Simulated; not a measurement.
# PbO2: a point defect seen from the nuclei (Sb on an O site)

Wanted: the field gradients around Sb on an O site in PbO2, cell charge -1, before and after the neighbours move. The cell is a supercell built from an entry of the Crystallography Open Database (COD). Planned: a single point, then a relaxation, then r2SCAN, then a check of chi_scale with ecutwfc.

Method: DFT, PBE, plane-wave PAW, default files, scalar-relativistic, as far as a step names no other.

1 further run of the same task is left out (it didn't finish).

## Step 1: The starting structure

The structure is triclinic, space group P1 (No. 1). Conventional cell: a = 7.395 Å, b = 7.395 Å, c = 7.739 Å, α = 115.32°, β = 115.32°, γ = 96.03°. Pb (site symmetry 1) has 5 O at 2.17 Å and 1 Sb at 2.17 Å as nearest neighbours. Pb (site symmetry 1) has 6 O at 2.17 Å as nearest neighbours. Pb (site symmetry 1) has 1 Sb at 2.17 Å and 5 O at 2.17 Å as nearest neighbours. Only part of the 24 independent sites is listed.

As a file:

```xyz
24
Lattice="0.0000 5.9510 5.4970 4.9470 0.0000 5.4970 4.9470 5.9510 0.0000" Properties=species:S:1:pos:R:3 pbc="T T T"
Pb    4.9470    7.0103    1.3742
Pb    4.9470    7.0103    6.8712
Pb    2.4735    1.9162    4.1227
Pb    7.4205    7.8672    9.6197
Pb    4.9470    4.8917    9.6197
Pb    4.9470    4.8917    4.1227
Pb    2.4735    4.0348    1.3742
Pb    7.4205    9.9858    6.8712
Sb    1.3654    2.4399    2.3362
O     6.3124    8.3909    7.8332
O     6.0551    6.4866    5.0847
O     1.1081    6.4866    5.0847
O     3.8389    6.4866    8.6578
O     3.8389    6.4866    3.1608
O     3.5816    8.3909    5.9093
O     3.5816    2.4399    5.9093
O     3.5816    3.5111    3.1608
O     8.5286    9.4621    8.6578
O     8.7859    5.4154    5.9093
O     3.8389    5.4154    5.9093
O     6.0551    5.4154    7.8332
O     6.0551    5.4154    2.3362
O     6.3124    9.4621    5.0847
O     6.3124    3.5111    5.0847
```

Atom 9 of the input is the impurity.

## Step 2: Single point at the given positions

Input file input.yaml:

```yaml
crystal:
  lattice:
    - [0.0, 5.951, 5.497]
    - [4.947, 0.0, 5.497]
    - [4.947, 5.951, 0.0]
  atoms:
    - { symbol: Pb, position: [0.214, 0.036, 0.964] }
    - { symbol: Pb, position: [0.714, 0.536, 0.464] }
    - { symbol: Pb, position: [0.286, 0.464, 0.036] }
    - { symbol: Pb, position: [0.786, 0.964, 0.536] }
    - { symbol: Pb, position: [0.786, 0.964, 0.036] }
    - { symbol: Pb, position: [0.286, 0.464, 0.536] }
    - { symbol: Pb, position: [0.214, 0.036, 0.464] }
    - { symbol: Pb, position: [0.714, 0.536, 0.964] }
    - { symbol: Sb, position: [0.2795, 0.1455, 0.1305] }
    - { symbol: O, position: [0.7795, 0.6455, 0.6305] }
    - { symbol: O, position: [0.3955, 0.5295, 0.6945] }
    - { symbol: O, position: [0.8955, 0.0295, 0.1945] }
    - { symbol: O, position: [0.9445, 0.6305, 0.1455] }
    - { symbol: O, position: [0.4445, 0.1305, 0.6455] }
    - { symbol: O, position: [0.8805, 0.1945, 0.5295] }
    - { symbol: O, position: [0.3805, 0.6945, 0.0295] }
    - { symbol: O, position: [0.2205, 0.3545, 0.3695] }
    - { symbol: O, position: [0.7205, 0.8545, 0.8695] }
    - { symbol: O, position: [0.1045, 0.9705, 0.8055] }
    - { symbol: O, position: [0.6045, 0.4705, 0.3055] }
    - { symbol: O, position: [0.5555, 0.8695, 0.3545] }
    - { symbol: O, position: [0.0555, 0.3695, 0.8545] }
    - { symbol: O, position: [0.6195, 0.3055, 0.9705] }
    - { symbol: O, position: [0.1195, 0.8055, 0.4705] }
total_charge: -1
kpoints:
  mp_grid: { grid: [3, 3, 3] }
scf:
  occupations: { method: fermi_dirac, width: 0.01 }
hamiltonian:
  xc: pbe
  pseudopotentials: { kind: paw }
output:
  forces: true
  stress: true
  populations: true
  efg:
    quadrupole_moments_barn: { Sb: -0.543, O: -0.02558 }
    contact_densities: true
```

The run is started by

```sh
$ dft run input.yaml --threads 1 --pin off --max-ram 3072MiB --backend cpu --events-out ev --progress --plain --runs-dir out
```

The log of the run:

```text
Warning: RAYON_NUM_THREADS=1 ignored (pool sized by the plan → 1); use --threads N
Sb, Pb: output.efg is read without spin–orbit coupling, which moves field gradients at and beside such atoms by some per cent and up to a factor of two; PAW files take it under magnetization.noncollinear and magnetization.spin_orbit
Engine: dft, x86_64-unknown-linux-gnu
Pseudopotentials: kind: paw
Pseudopotential: Pb, paw, valence charge 14, recommended cutoff 420 eV (normal), Pb.paw
Pseudopotential: Sb, paw, valence charge 15, recommended cutoff 420 eV (normal), Sb.paw
Pseudopotential: O, paw, valence charge 6, recommended cutoff 420 eV (normal), O.paw
Functional definition: PBE
  parameter kappa = 0.804
  parameter beta = 0.06672455060314922
  exchange = pbe_x(kappa = kappa, mu = beta*pi^2/3)
  correlation = pbe_c(beta = beta)
Crystal: 24 atoms, lattice volume = 323.659 Å³
Basis set: ecut = 420 eV, 6349 PW (Γ), exchange–correlation on 120×100×108 points (8 copies of the dense FFT grid, shifted against one another)
Bands: 133, of which v1, the nominal top of the filled ones, is band 109 counted from 1 (108 counted from 0)
Symmetry: 1 space group operations
Space group: P1 (ITA 1), of the structure as read, at distance tolerance 6.9e-5 Å
k-points: 14 of 27 (time reversal used)
Non-local potential: Pb, projectors of the file, l = 0: 2, l = 1: 2, l = 2: 2, l = 3: 2
Non-local potential: Sb, projectors of the file, l = 0: 2, l = 1: 2, l = 2: 2, l = 3: 2
Non-local potential: O, projectors of the file, l = 0: 2, l = 1: 2, l = 2: 1
PAW form: soft (Blöchl's): semilocal exchange-correlation on the pseudo side does not see the compensation charge
PAW one-centre angular grid: Pb, 590 points (default); XC on 64 Gauss nodes
PAW one-centre angular grid: Sb, 590 points (default); XC on 64 Gauss nodes
PAW one-centre angular grid: O, 110 points (default); XC on 64 Gauss nodes
Initial density: superposition of atomic densities (neutral atoms scaled as one to the charged cell's electrons: chi_scale 0, normalization atom), corrected by the library's trained network
Initial wavefunctions: pseudopotential atomic-orbital guess
Functional: x = pbe(κ = 0.804, μ = 0.2195149727645171), c = pbe(β = 0.06672455060314922)
SCF iter   1: F=—  HF=-110201.919241 eV  |F-HF|=—  |Δ(HF+E_count)|=         —  Δρ=1.73e-2  dr2=1.70e0  ethr=1.77e-3  ⟨swp⟩=11.0  Hψ=11362  notcnv=0  defer=166
preconditioner: auto → LDOS  [insulator: Δε(μ)=0.575 eV  Ē_g=17.272 eV  σ=0.010 eV  W_gap=0.61  n_scr=92 (ndim 8)  ℏωp=30.5 eV  f_vac=0.035  D(μ)=5.10/eV (n_scr^D=22)  ε∞_Penn≈4.1  β→1.0]
SCF iter   2: F=—  HF=-110201.772049 eV  |F-HF|=—  |Δ(HF+E_count)|=   1.47e-1  Δρ=1.91e-2  dr2=1.30e0  ethr=7.78e-4  ⟨swp⟩=4.1  Hψ=3980  notcnv=0  defer=223
SCF iter   3: F=—  HF=-110201.536962 eV  |F-HF|=—  |Δ(HF+E_count)|=   2.35e-1  Δρ=8.60e-3  dr2=4.02e-1  ethr=5.94e-4  ⟨swp⟩=4.7  Hψ=3941  notcnv=0  defer=223
SCF iter   4: F=—  HF=-110201.488043 eV  |F-HF|=—  |Δ(HF+E_count)|=   4.89e-2  Δρ=4.69e-3  dr2=1.37e-1  ethr=1.84e-4  ⟨swp⟩=3.2  Hψ=2853  notcnv=0  defer=223
SCF iter   5: F=—  HF=-110201.466088 eV  |F-HF|=—  |Δ(HF+E_count)|=   2.20e-2  Δρ=3.12e-3  dr2=4.03e-2  ethr=6.28e-5  ⟨swp⟩=3.1  Hψ=2703  notcnv=0  defer=223
SCF iter   6: F=—  HF=-110201.460328 eV  |F-HF|=—  |Δ(HF+E_count)|=   5.76e-3  Δρ=1.88e-3  dr2=1.21e-2  ethr=1.85e-5  ⟨swp⟩=3.1  Hψ=2839  notcnv=0  defer=223
SCF iter   7: F=—  HF=-110201.458886 eV  |F-HF|=—  |Δ(HF+E_count)|=   1.44e-3  Δρ=1.03e-3  dr2=3.45e-3  ethr=5.55e-6  ⟨swp⟩=3.0  Hψ=2916  notcnv=0  defer=223
SCF iter   8: F=—  HF=-110201.458540 eV  |F-HF|=—  |Δ(HF+E_count)|=   3.46e-4  Δρ=6.30e-4  dr2=1.25e-3  ethr=1.58e-6  ⟨swp⟩=3.0  Hψ=2955  notcnv=0  defer=223
SCF iter   9: F=—  HF=-110201.458387 eV  |F-HF|=—  |Δ(HF+E_count)|=   1.54e-4  Δρ=2.63e-4  dr2=2.09e-4  ethr=5.75e-7  ⟨swp⟩=2.9  Hψ=2752  notcnv=0  defer=223
SCF iter  10: F=—  HF=-110201.458373 eV  |F-HF|=—  |Δ(HF+E_count)|=   1.31e-5  Δρ=1.19e-4  dr2=4.02e-5  ethr=9.60e-8  ⟨swp⟩=3.0  Hψ=2886  notcnv=0  defer=223
SCF iter  11: F=—  HF=-110201.458183 eV  |F-HF|=—  |Δ(HF+E_count)|=   1.90e-4  Δρ=6.16e-5  dr2=1.09e-5  ethr=1.84e-8  ⟨swp⟩=3.0  Hψ=2660  notcnv=0  defer=223
SCF iter  12: F=—  HF=-110201.458183 eV  |F-HF|=—  |Δ(HF+E_count)|=   2.73e-7  Δρ=3.12e-5  dr2=2.86e-6  ethr=5.00e-9  ⟨swp⟩=3.0  Hψ=2603  notcnv=0  defer=223
SCF iter  13: F=—  HF=-110201.458183 eV  |F-HF|=—  |Δ(HF+E_count)|=   2.68e-7  Δρ=1.80e-5  dr2=9.59e-7  ethr=1.31e-9  ⟨swp⟩=3.0  Hψ=2708  notcnv=0  defer=223
SCF iter  14: F=—  HF=-110201.458183 eV  |F-HF|=—  |Δ(HF+E_count)|=   5.89e-8  Δρ=1.01e-5  dr2=3.37e-7  ethr=4.40e-10  ⟨swp⟩=3.0  Hψ=2966  notcnv=0  defer=223
SCF iter  15: F=-110201.458183 eV  HF=-110201.458183 eV  |F-HF|=4.27e-8  |Δ(HF+E_count)|=   4.19e-8  Δρ=4.31e-6  dr2=6.11e-8  ethr=4.59e-11  ⟨swp⟩=21.0  Hψ=16308  notcnv=0
SCF 1 converged in 15 iterations: F = -110201.458183 eV  dr2 = 6.11e-8
SCF converged after 15 iterations
Free energy (F): -110201.458183 eV
Harris-Foulkes:  -110201.458183 eV  (|F-HF|=4.27e-8)
Internal energy: -110201.456249 eV  (E = F + TS)
E sigma→0 (E₀):  -110201.457216 eV
Entropy (-TS):   -0.001934 eV (-0.081 meV/atom)
Fermi energy:    11.267293 eV
--- Per-component energies (eV) ---
  E_band       = -149.296203
  E_kinetic    = 5238.406863
  E_local      = -14258.809864  (includes V_loc(G=0)·N_el)
  E_nonlocal   = 3940.302217
  E_hartree    = 5678.935245
  E_xc         = -3007.000033
  E_vxc        = -2569.326241  (∫ρ·V_xc dr)
  E_paw        = -90288.770821  (= ΣΔE_a)
  E_vpaw       = -3857.773561  (= ΣTr[D̂ρ^β])
  E_aug_tail   = 0.036763  (compensation charges beyond the density's cutoff)
  E_ewald      = -17504.556620
  E_smearing   = -0.001934  (= −TS)
  E_closure    = -0.000000  (closes the sum)
  E_deformation_potential = -18.020197  (in the stress; not in F)
  Σ components = -110201.458183   (vs F -110201.458183, Δ=0.00e0)
--- Forces (eV/Å), atoms counted from 1 ---
  atom   1  Pb    -9.14538025    -8.41750054    -6.89214054
  atom   2  Pb     0.37033205     0.61706197     0.03819892
  atom   3  Pb     7.45411007    -4.73010747    12.47316426
  atom   4  Pb    -0.22582580    -1.18482865    -0.20452957
  atom   5  Pb     0.24660552    -0.30978128    -0.03585764
  atom   6  Pb    -0.01498992    -1.05617104    -0.01065120
  atom   7  Pb     7.76976457    12.64681515    -6.74137637
  atom   8  Pb    -0.33239004     0.97336092    -0.16437798
  atom   9  Sb    -7.08478002     1.53810100     0.86845458
  atom  10  O     -0.79102288    -0.50376834    -0.03809846
  atom  11  O      0.49202371     0.02483714     0.55650663
  atom  12  O      0.86966947     0.08304427    -0.66141113
  atom  13  O     -0.22426388    -0.16119083     0.17841992
  atom  14  O     -1.23737219     0.31628542     0.44540498
  atom  15  O      1.36546095    -1.09250962    -0.41582075
  atom  16  O     -0.00701779    -0.63077557    -0.84913967
  atom  17  O      2.35566504     1.37829818     0.70086936
  atom  18  O      0.71206684     0.54538685     0.00679451
  atom  19  O     -1.11585141    -0.46719898     0.63763351
  atom  20  O     -0.93328825    -0.58456829     0.14736915
  atom  21  O      0.49481660     0.55142492    -0.12922891
  atom  22  O      1.04459869    -1.27739531     0.17258562
  atom  23  O     -1.02338015     1.27335874     0.82870062
  atom  24  O     -1.03951103     0.46782721    -0.91141945
  max |Σ_I F_I| component: 5.04e-5 eV/Å
--- Stress (GPa, compression-positive) ---
       31.719727       8.829457       6.870094
        8.829457      31.782316      -3.703038
        6.870093      -3.703037      34.183650
  P = ⅓ Tr σ = 32.5619 GPa (325.619 kbar)
--- PAW observables at the nuclei: V_zz in 10²¹ V/m², potentials from the cell's mean, atoms counted from 1 ---
  atom   1  Pb V_zz =   -44.366906   η = 0.0352   by run symmetry: allowed
            electrostatic potential = -17482.074493 V   contact ρ = 16531755.722744 e/Å³
  atom   2  Pb V_zz =    -6.867395   η = 0.3710   by run symmetry: allowed
            electrostatic potential = -17482.475679 V   contact ρ = 16531499.003607 e/Å³
  atom   3  Pb V_zz =   -44.537946   η = 0.2331   by run symmetry: allowed
            electrostatic potential = -17482.155782 V   contact ρ = 16531719.387639 e/Å³
  atom   4  Pb V_zz =    -5.816458   η = 0.6366   by run symmetry: allowed
            electrostatic potential = -17482.390155 V   contact ρ = 16531497.558002 e/Å³
  atom   5  Pb V_zz =    -6.353541   η = 0.9379   by run symmetry: allowed
            electrostatic potential = -17482.392924 V   contact ρ = 16531495.575302 e/Å³
  atom   6  Pb V_zz =    -5.984332   η = 0.8825   by run symmetry: allowed
            electrostatic potential = -17482.522881 V   contact ρ = 16531511.089222 e/Å³
  atom   7  Pb V_zz =   -38.457387   η = 0.2554   by run symmetry: allowed
            electrostatic potential = -17482.059926 V   contact ρ = 16531752.091411 e/Å³
  atom   8  Pb V_zz =    -6.080761   η = 0.3525   by run symmetry: allowed
            electrostatic potential = -17482.436279 V   contact ρ = 16531508.255797 e/Å³
  atom   9  Sb V_zz =   -17.719638   η = 0.9349   by run symmetry: allowed   C_q = +232.6532 MHz
            electrostatic potential = -8412.693420 V   contact ρ = 1350097.363621 e/Å³
  atom  10  O  V_zz =   -11.449478   η = 0.3137   by run symmetry: allowed   C_q = +7.0817 MHz
            electrostatic potential = -629.437965 V   contact ρ = 2159.810350 e/Å³
  atom  11  O  V_zz =   -10.702634   η = 0.0675   by run symmetry: allowed   C_q = +6.6198 MHz
            electrostatic potential = -629.644874 V   contact ρ = 2159.516684 e/Å³
  atom  12  O  V_zz =   -10.509916   η = 0.6472   by run symmetry: allowed   C_q = +6.5006 MHz
            electrostatic potential = -629.587494 V   contact ρ = 2159.633384 e/Å³
  atom  13  O  V_zz =   -10.437797   η = 0.1485   by run symmetry: allowed   C_q = +6.4560 MHz
            electrostatic potential = -629.603953 V   contact ρ = 2159.953893 e/Å³
  atom  14  O  V_zz =   -10.791472   η = 0.4786   by run symmetry: allowed   C_q = +6.6748 MHz
            electrostatic potential = -629.512346 V   contact ρ = 2159.672464 e/Å³
  atom  15  O  V_zz =   -10.272539   η = 0.4355   by run symmetry: allowed   C_q = +6.3538 MHz
            electrostatic potential = -629.424793 V   contact ρ = 2160.363652 e/Å³
  atom  16  O  V_zz =   -10.822172   η = 0.2293   by run symmetry: allowed   C_q = +6.6937 MHz
            electrostatic potential = -629.429485 V   contact ρ = 2159.569190 e/Å³
  atom  17  O  V_zz =    -9.942850   η = 0.6452   by run symmetry: allowed   C_q = +6.1499 MHz
            electrostatic potential = -629.736219 V   contact ρ = 2160.099096 e/Å³
  atom  18  O  V_zz =   -10.082854   η = 0.3529   by run symmetry: allowed   C_q = +6.2365 MHz
            electrostatic potential = -629.292544 V   contact ρ = 2160.227908 e/Å³
  atom  19  O  V_zz =   -12.169341   η = 0.4041   by run symmetry: allowed   C_q = +7.5270 MHz
            electrostatic potential = -629.071648 V   contact ρ = 2159.551838 e/Å³
  atom  20  O  V_zz =   -11.380329   η = 0.3406   by run symmetry: allowed   C_q = +7.0390 MHz
            electrostatic potential = -629.424190 V   contact ρ = 2159.657029 e/Å³
  atom  21  O  V_zz =   -10.535126   η = 0.1912   by run symmetry: allowed   C_q = +6.5162 MHz
            electrostatic potential = -629.741531 V   contact ρ = 2159.967384 e/Å³
  atom  22  O  V_zz =   -10.005178   η = 0.5934   by run symmetry: allowed   C_q = +6.1884 MHz
            electrostatic potential = -629.557869 V   contact ρ = 2159.928378 e/Å³
  atom  23  O  V_zz =   -10.820126   η = 0.4937   by run symmetry: allowed   C_q = +6.6925 MHz
            electrostatic potential = -629.549682 V   contact ρ = 2160.152878 e/Å³
  atom  24  O  V_zz =    -9.388840   η = 0.5162   by run symmetry: allowed   C_q = +5.8072 MHz
            electrostatic potential = -629.536212 V   contact ρ = 2159.982215 e/Å³
--- Band table (eV; the first three rows and the last of 14) ---
  k-point 0: bands = ["-19.4319", "-19.3495", "-18.8224", "-18.7412", "-18.6736", "-8.6371", "-8.4446", "-8.3374", "-8.3102", "-8.2844", "-8.2424", "-8.1673", "-8.0239", "-7.7968", "-7.4436", "-7.3822", "-7.3378", "-7.3154", "-7.2476", "-7.0830", "-6.6538", "-6.5930", "-6.3521", "-6.1462", "-6.1339", "-6.1071", "-6.0858", "-5.9806", "-5.8987", "-5.8161", "-5.7609", "-5.6883", "-5.6623", "-5.5777", "-5.4714", "-5.4441", "-5.3734", "-5.3260", "-5.3030", "-5.2507", "-5.2170", "-5.2048", "-5.1972", "-5.1729", "-5.1541", "-5.1455", "-5.1360", "-5.1040", "-5.0834", "-5.0738", "-5.0589", "-5.0327", "-4.9414", "-4.7012", "-4.0954", "-3.9977", "-3.9753", "-3.6132", "-3.3736", "-3.3292", "-0.7721", "1.4684", "1.7792", "2.3994", "2.9983", "3.0261", "3.2396", "4.3133", "5.1976", "5.4872", "5.6669", "5.8457", "6.0176", "6.1068", "6.1351", "6.3142", "6.8300", "6.8962", "6.9345", "6.9683", "7.0385", "7.0437", "7.4705", "7.6708", "8.0057", "8.0906", "8.1873", "8.2125", "8.2589", "8.2839", "8.4375", "8.6298", "8.7547", "8.8229", "8.9426", "9.0549", "9.1204", "9.1978", "9.2392", "9.2690", "9.3894", "9.4014", "9.4750", "9.4888", "9.5597", "9.6354", "9.7952", "10.2842", "10.5784", "11.2420", "13.0345", "13.3316", "13.3430", "13.5055", "13.7758", "14.2559", "14.9986", "15.7795", "16.7245", "17.2433", "17.3697", "17.5400", "17.9537", "18.2904", "18.5417", "18.8403", "19.1329", "19.3008", "19.3816", "19.5068", "19.5155", "19.6828", "19.9330"]
[... 3 lines left out ...]
--- Löwdin populations: 24 sites ---
  site symbol       q [e]
     0     Pb     12.7407
     1     Pb     12.4819
     2     Pb     12.7134
     3     Pb     12.4750
     4     Pb     12.5005
     5     Pb     12.4831
     6     Pb     12.6937
     7     Pb     12.4792
     8     Sb     14.4398
     9      O      6.7485
    10      O      6.7754
    11      O      6.7686
    12      O      6.7694
    13      O      6.7684
    14      O      6.7693
    15      O      6.7639
    16      O      6.8130
    17      O      6.7576
    18      O      6.7343
    19      O      6.7529
    20      O      6.7811
    21      O      6.7754
    22      O      6.7726
    23      O      6.7785
  spilling = 0.006714 (of n_electrons = 218.000000)
```

Wall time 1.8 min (1 thread of an x86-64 CPU, shared host); peak memory 0.91 GiB.

The run ends with no gap over 0.1 eV on the mesh, largest force 16.302 eV/Å, pressure 32.6 GPa.

The printed gradients, by site: 11 of 24, those nearest the defect, the farthest of each element and the two largest gradients.

| site | atoms | distance from the defect (Å) | V_zz (10²¹ V/m²) | η | C_Q (MHz) |
| --- | --- | --- | --- | --- | --- |
| Sb | 9 | 0.00 | -17.72 | 0.93 | 233 (¹²¹Sb) |
| Pb3 | 3 | 2.17 | -44.5 | 0.23 | – |
| Pb1 | 1 | 2.17 | -44.4 | 0.04 | – |
| Pb7 | 7 | 2.17 | -38.5 | 0.26 | – |
| O17 | 17 | 2.60 | -9.94 | 0.65 | 6.15 (¹⁷O) |
| O15 | 15 | 2.93 | -10.27 | 0.44 | 6.35 (¹⁷O) |
| O24 | 24 | 2.95 | -9.39 | 0.52 | 5.81 (¹⁷O) |
| O23 | 23 | 2.95 | -10.82 | 0.49 | 6.69 (¹⁷O) |
| O21 | 21 | 2.99 | -10.54 | 0.19 | 6.52 (¹⁷O) |
| Pb8 | 8 | 4.27 | -6.08 | 0.35 | – |
| O10 | 10 | 4.95 | -11.45 | 0.31 | 7.08 (¹⁷O) |

C_Q = eQV_zz/h, which is 24.18 MHz for Q = 1 b and V_zz = 10²¹ V/m²; η = (V_xx − V_yy)/V_zz. Q values from Pyykkö, Mol. Phys. 116, 1328 (2018). A dash under C_Q marks elements without a common quadrupolar isotope.

Direction of the V_zz axis (Cartesian unit vector):

| site | atom | x | y | z |
| --- | --- | --- | --- | --- |
| Pb1 | 1 | 0.59 | 0.70 | 0.41 |
| Pb2 | 2 | 0.39 | -0.08 | 0.92 |
| Pb3 | 3 | 0.53 | -0.05 | 0.85 |
| Pb4 | 4 | -0.49 | 0.10 | 0.86 |
| Pb6 | 6 | 0.50 | 0.19 | 0.84 |
| Pb7 | 7 | 0.59 | 0.66 | -0.46 |
| Pb8 | 8 | -0.49 | 0.00 | 0.87 |
| O10 | 10 | 0.69 | -0.53 | -0.48 |

(Part 1 of 4 ends here.)
